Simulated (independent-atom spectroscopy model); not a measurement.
**BeTl2F4: spectra and optical constants from atomic data**

Ahead of a measurement on BeTl2F4, estimate its electron mean free paths, its fluorescence spectrum, its attenuation of X-rays and its X-ray refractive index.

Method: independent atoms, textbook formulas over atomic cross sections; no chemical shifts or fine structure; level and line energies, yields and scattering factors come from tables; computed with independent-atom spectroscopy model, version 2.

## 1. What is given

```
formula          : BeTl2F4
density          : 7.166 g/cm³ (from a DFT-relaxed cell)
molar mass       : 493.77 g/mol
atoms per volume : 61.2 per nm³
```

| element | atoms (%) | mass (%) |
| --- | --- | --- |
| Be | 14.3 | 1.8 |
| Tl | 28.6 | 82.8 |
| F | 57.1 | 15.4 |

## 2. Inelastic and elastic paths

Model: electron mean free paths: inelastic by TPP-2M with the stated gap parameter, elastic and transport from Dirac partial-wave cross sections of free atoms, attenuation length as the inelastic path times 1 - 0.738 albedo.

Settings:

```json
{
  "elements": ["Be", "Tl", "F"],
  "counts": [1, 2, 4],
  "density": 7.166,
  "electron_energy": [200.0, 347.0, 1000.0, 1200.0, 1400.0, 2440.0, 8000.0, 10000.0],
  "valence_electrons": 36,
  "tpp_gap_parameter": 0.0
}
```

Units: density in g/cm³, electron_energy in eV, tpp_gap_parameter in eV.

## 3. Fluorescence lines

Model: primary fluorescence of a thick sample under monochromatic X-rays (Sherman equation, cascade cross sections of xraylib); no secondary enhancement or detector response; lines over 1 keV and 0.3 percent, close pairs merged; depth is the 1/e depth of the way in and out.

Settings:

```json
{
  "elements": ["Be", "Tl", "F"],
  "counts": [1, 2, 4],
  "density": 7.166,
  "photon_energy": 40.0,
  "incidence_angle": 45,
  "take_off_angle": 45
}
```

Units: density in g/cm³, photon_energy in keV, incidence_angle in degrees, take_off_angle in degrees.

## 4. Mass attenuation

Model: mass attenuation by the mixture rule over the Elam, Ravel and Sieber tables (photoabsorption, coherent and incoherent scattering); narrow-beam half-value layer.

Settings:

```json
{
  "elements": ["Be", "Tl", "F"],
  "counts": [1, 2, 4],
  "density": 7.166,
  "photon_energy": [10, 19.7, 50, 59.54, 62.1, 80, 100, 356, 376.0, 661.7]
}
```

Units: density in g/cm³, photon_energy in keV.

## 5. δ and β against photon energy

Model: refractive index n = 1 - delta + i beta from Henke atomic scattering factors, independent atoms (rough under about 100 eV); 1/e length of the intensity, critical angle sqrt(2 delta) where beta is under 0.3 delta.

Settings:

```json
{
  "elements": ["Be", "Tl", "F"],
  "counts": [1, 2, 4],
  "density": 7.166,
  "photon_energy": [70.0, 91.84, 183.3, 524.9, 565.0, 4510.8, 7110.0, 7970.0, 12398.4, 17479.3]
}
```

Units: density in g/cm³, photon_energy in eV.

**Question.** What will these runs give? Wanted: free-electron plasmon energy; strongest fluorescence line; depth of that line.

**Answer**, as computed:

| quantity | value |
| --- | --- |
| inelastic path at 1000 eV | 1.86 nm |
| attenuation length there | 1.56 nm |
| free-electron plasmon energy | 20.8 eV |
| strongest fluorescence line | Tl Lα1, 10.27 keV |
| depth of that line | 8.95 μm |
| half-value layer at 10.00 and 661.7 keV | 0.00916 and 9.46 mm |
| δ, β at 17479 eV | 3.88e-06, 3.83e-07 |
| 1/e length at 17479 eV | 14.7 μm |
| critical angle there | 0.160° |

In words: Three attenuation lengths at 1000 eV make 4.7 nm, the depth that gives 95 % of the signal at normal exit. Above that the inelastic path grows about as energy to the power 0.81. With the gap parameter at zero the paths are too short if the compound is an insulator. The strongest feature of the fluorescence is Tl Lα1 at 10.27 keV. With 29 % of the atoms, Tl carries 100 % of the listed signal. Tl Lβ1 follows closely at 91 %. Be and F show nothing within the model's range and threshold. Absorption leads at 376.0 keV and Compton scattering from 661.7 keV on. μ/ρ rises across an edge between 80 and 100 keV. An edge falls between 12400 and 17480 eV, where β grows with energy instead of falling. Independent atoms give no chemical shifts, near-edge structure or detector effects.
